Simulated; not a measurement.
# C₂H₁₀InNSi: a spread of methods and bases, part 2 of 2

Gaussian basis; the settings change from run to run.

### Step 8. CAM-B3LYP/def2-TZVPD

This run has charge -1, multiplicity 2.

in.yaml reads:

```yaml
crystal:
  periodic: [false, false, false]
  atoms:
    - {symbol: C, position_ang: [-0.882848, -1.753609, 1.521430]}
    - {symbol: N, position_ang: [0.091481, -1.455056, 0.501210]}
    - {symbol: In, position_ang: [0.403711, 0.282090, -0.481870]}
    - {symbol: C, position_ang: [1.999733, 0.171391, -1.919406]}
    - {symbol: Si, position_ang: [-1.160674, 2.196064, 0.197253]}
    - {symbol: H, position_ang: [-0.422706, -2.073384, 2.466464]}
    - {symbol: H, position_ang: [-1.477671, -0.863621, 1.744290]}
    - {symbol: H, position_ang: [-1.587819, -2.540456, 1.219271]}
    - {symbol: H, position_ang: [0.669094, -2.250909, 0.275962]}
    - {symbol: H, position_ang: [2.774840, 0.901629, -1.681636]}
    - {symbol: H, position_ang: [2.440459, -0.826169, -1.917007]}
    - {symbol: H, position_ang: [1.624039, 0.389826, -2.920312]}
    - {symbol: H, position_ang: [-2.115692, 2.514287, -0.902249]}
    - {symbol: H, position_ang: [-0.392370, 3.439374, 0.488221]}
    - {symbol: H, position_ang: [-1.963579, 1.868562, 1.408379]}
basis:
  gaussian: {orbitals: def2-TZVPD}
total_charge: -1
magnetization: {spin_polarized: true, initial_magnetization: 1}
hamiltonian: {xc: {name: CAM-B3LYP}}
output: {forces: true}
```

Run with:

```bash
$ dft run in.yaml --threads 4 --pin off --events-out ev --progress --plain --max-ram 10444MiB
```

The program printed, shortened:

```text
Functional definition: CAM-B3LYP
  name "CAM-B3LYP"
  cite "Yanai, Tew & Handy, Chem. Phys. Lett. 393, 51 (2004) doi:10.1016/j.cplett.2004.06.011"
  cite "Iikura, Tsuneda, Yanai & Hirao, J. Chem. Phys. 115, 3540 (2001) doi:10.1063/1.1383587"
  cite "Becke, Phys. Rev. A 38, 3098 (1988) doi:10.1103/PhysRevA.38.3098"
  cite "Lee, Yang & Parr, Phys. Rev. B 37, 785 (1988) doi:10.1103/PhysRevB.37.785"
  cite "Vosko, Wilk & Nusair, Can. J. Phys. 58, 1200 (1980) doi:10.1139/p80-159"
[...]
  # Exact exchange under (alpha + beta erf(omega r))/r, Becke's under what is left of 1/r.
[...]
1827 factors; their error is unknown
803 factors; integrals over basis functions are off by at most 8.1e-6 eV
[...]
mean field -16777.46630035 eV, -616.5605143627 hartree, gradient 5.2e-6 eV, S^2 0.754540; 6 other end points of the search recorded, 0 dependent functions left out
[...]
Atom 5 at    -0.422706    -2.073384     2.466464 Å, force    -0.030544    -0.022534     0.148595 eV/Å
Atom 6 at    -1.477671    -0.863621     1.744290 Å, force     0.028901    -0.035774    -0.009494 eV/Å
Atom 7 at    -1.587819    -2.540456     1.219271 Å, force    -0.140796    -0.073592     0.042724 eV/Å
Atom 8 at     0.669094    -2.250909     0.275962 Å, force    -0.055115     0.014478     0.045951 eV/Å
Atom 9 at     2.774840     0.901629    -1.681636 Å, force    -0.002785    -0.112852    -0.025431 eV/Å
Atom 10 at     2.440459    -0.826169    -1.917007 Å, force     0.029617    -0.000205    -0.024323 eV/Å
Atom 11 at     1.624039     0.389826    -2.920312 Å, force     0.082227    -0.084083     0.017233 eV/Å
Atom 12 at    -2.115692     2.514287    -0.902249 Å, force    -0.228616     0.393659     0.164004 eV/Å
Atom 13 at    -0.392370     3.439374     0.488221 Å, force    -0.271357     0.230331    -0.017481 eV/Å
Atom 14 at    -1.963579     1.868562     1.408379 Å, force    -0.090778     0.111175    -0.019813 eV/Å
Dipole moment:     0.147285    -0.374695    -0.150929 e Å
```

Run time: 48 s. Hardware: 4 threads of Intel Xeon Platinum 8488C, shared host; peak memory 2.5 GiB.

Largest force 1.248 eV/Å, ⟨S²⟩ 0.755.

### Step 9. BLYP/def2-TZVPD

Set apart from the defaults: unrestricted orbitals, D4 dispersion.

Changes to in.yaml since step 8:

```diff
@@ -20,5 +20,4 @@
   gaussian: {orbitals: def2-TZVPD}
-total_charge: -1
-magnetization: {spin_polarized: true, initial_magnetization: 1}
-hamiltonian: {xc: {name: CAM-B3LYP}}
+magnetization: {spin_polarized: true, initial_magnetization: 0}
+hamiltonian: {xc: {name: BLYP}, dispersion: d4}
 output: {forces: true}
```

Launched as before.

The program printed, shortened:

```text
Functional definition: BLYP
  name "BLYP"
  cite "Becke, Phys. Rev. A 38, 3098 (1988) doi:10.1103/PhysRevA.38.3098"
  cite "Lee, Yang & Parr, Phys. Rev. B 37, 785 (1988) doi:10.1103/PhysRevB.37.785"
[...]
1743 factors; their error is unknown
[...]
mean field -16776.85718991 eV, -616.5381299669 hartree, gradient 7.8e-5 eV, S^2 0.000000; 0 other end points of the search recorded, 0 dependent functions left out
[...]
reference -16776.85769563 eV, -616.5381485518 hartree; 32, 32 occupied and 268, 268 virtual orbitals, 1743 factors
Total energy: -16777.49258977 eV, -616.5614804813 hartree
Atom 0 at    -0.882848    -1.753609     1.521430 Å, force    -0.309193    -0.061579     0.313198 eV/Å
Atom 1 at     0.091481    -1.455056     0.501210 Å, force     0.095856    -0.129022    -0.035285 eV/Å
Atom 2 at     0.403711     0.282090    -0.481870 Å, force    -0.101994     0.494596    -0.104818 eV/Å
[...]
Atom 5 at    -0.422706    -2.073384     2.466464 Å, force     0.074475    -0.069000     0.175394 eV/Å
Atom 6 at    -1.477671    -0.863621     1.744290 Å, force    -0.101797     0.131369     0.044936 eV/Å
Atom 7 at    -1.587819    -2.540456     1.219271 Å, force    -0.128184    -0.149724    -0.042700 eV/Å
Atom 8 at     0.669094    -2.250909     0.275962 Å, force     0.249079    -0.311026    -0.108097 eV/Å
Atom 9 at     2.774840     0.901629    -1.681636 Å, force     0.121772     0.119518     0.045956 eV/Å
Atom 10 at     2.440459    -0.826169    -1.917007 Å, force     0.074275    -0.166098    -0.000663 eV/Å
Atom 11 at     1.624039     0.389826    -2.920312 Å, force    -0.068999     0.034950    -0.158840 eV/Å
Atom 12 at    -2.115692     2.514287    -0.902249 Å, force    -0.039531     0.017525    -0.041875 eV/Å
Atom 13 at    -0.392370     3.439374     0.488221 Å, force     0.027531     0.051682     0.011777 eV/Å
Atom 14 at    -1.963579     1.868562     1.408379 Å, force    -0.039854     0.000604     0.047283 eV/Å
Dipole moment:     0.124722    -0.140956    -0.058970 e Å
```

Run time: 7.5 s. Hardware: 4 threads of Intel Xeon Platinum 8488C, shared host.

Largest force 0.516 eV/Å, dipole 0.95 D, ⟨S²⟩ 0.000.

### Step 10. All runs side by side

| level | charge | multiplicity | geometry | functions | energy (eV) | time |
| --- | --- | --- | --- | --- | --- | --- |
| revPBE0/def2-TZVPP | 0 | 1 | relaxed | 325 | -16778.906 | 7 s |
| LC-wPBE/def2-mTZVP | -1 | 2 | shaken | 145 | -16770.390 | 19 s |
| wB97/def2-TZVPP | 0 | 1 | shaken | 325 | -16770.347 | 8.5 s |
| rPW86-PBE/def2-TZVP | 1 | 2 | shaken | 240 | -16789.191 | 88 s |
| wB97X/ANO-RCC-VTZP | 0 | 1 | relaxed | 332 | -171657.716 | 29 s |
| RPBE/def2-TZVP | 0 | 1 | shaken, point charge | 240 | -16773.018 | 17 s |
| CAM-B3LYP/def2-TZVPD | -1 | 2 | relaxed | 300 | -16777.466 | 48 s |
| BLYP/def2-TZVPD | 0 | 1 | relaxed | 300 | -16777.493 | 7.5 s |

### Step 11. Results

The summary covers parts 1 to 2.

| quantity | value |
| --- | --- |
| runs | 8 |
| quickest | revPBE0/def2-TZVPP, 7 s |
| slowest | rPW86-PBE/def2-TZVP, 88 s |
| spread of total energies, same state and geometry | 154880.2 eV |
| dipole, same state and geometry | 0.93 to 0.95 D |

What this shows: Run time spans a factor of 12, from revPBE0/def2-TZVPP to rPW86-PBE/def2-TZVP. The jobs differ in tasks and options as well as level. The totals spread over 154880 eV; they can't be compared across methods or bases. Some of these runs are scalar-relativistic and others not, which shifts the totals of all-electron atoms past neon by several eV an atom and more; core potentials, where a basis has them, take the core out of the total altogether. At the PBE0-D4/def2-TZVP geometry and in the same state, the sound runs without point charges leave forces up to 0.52 eV/Å (BLYP/def2-TZVPD).
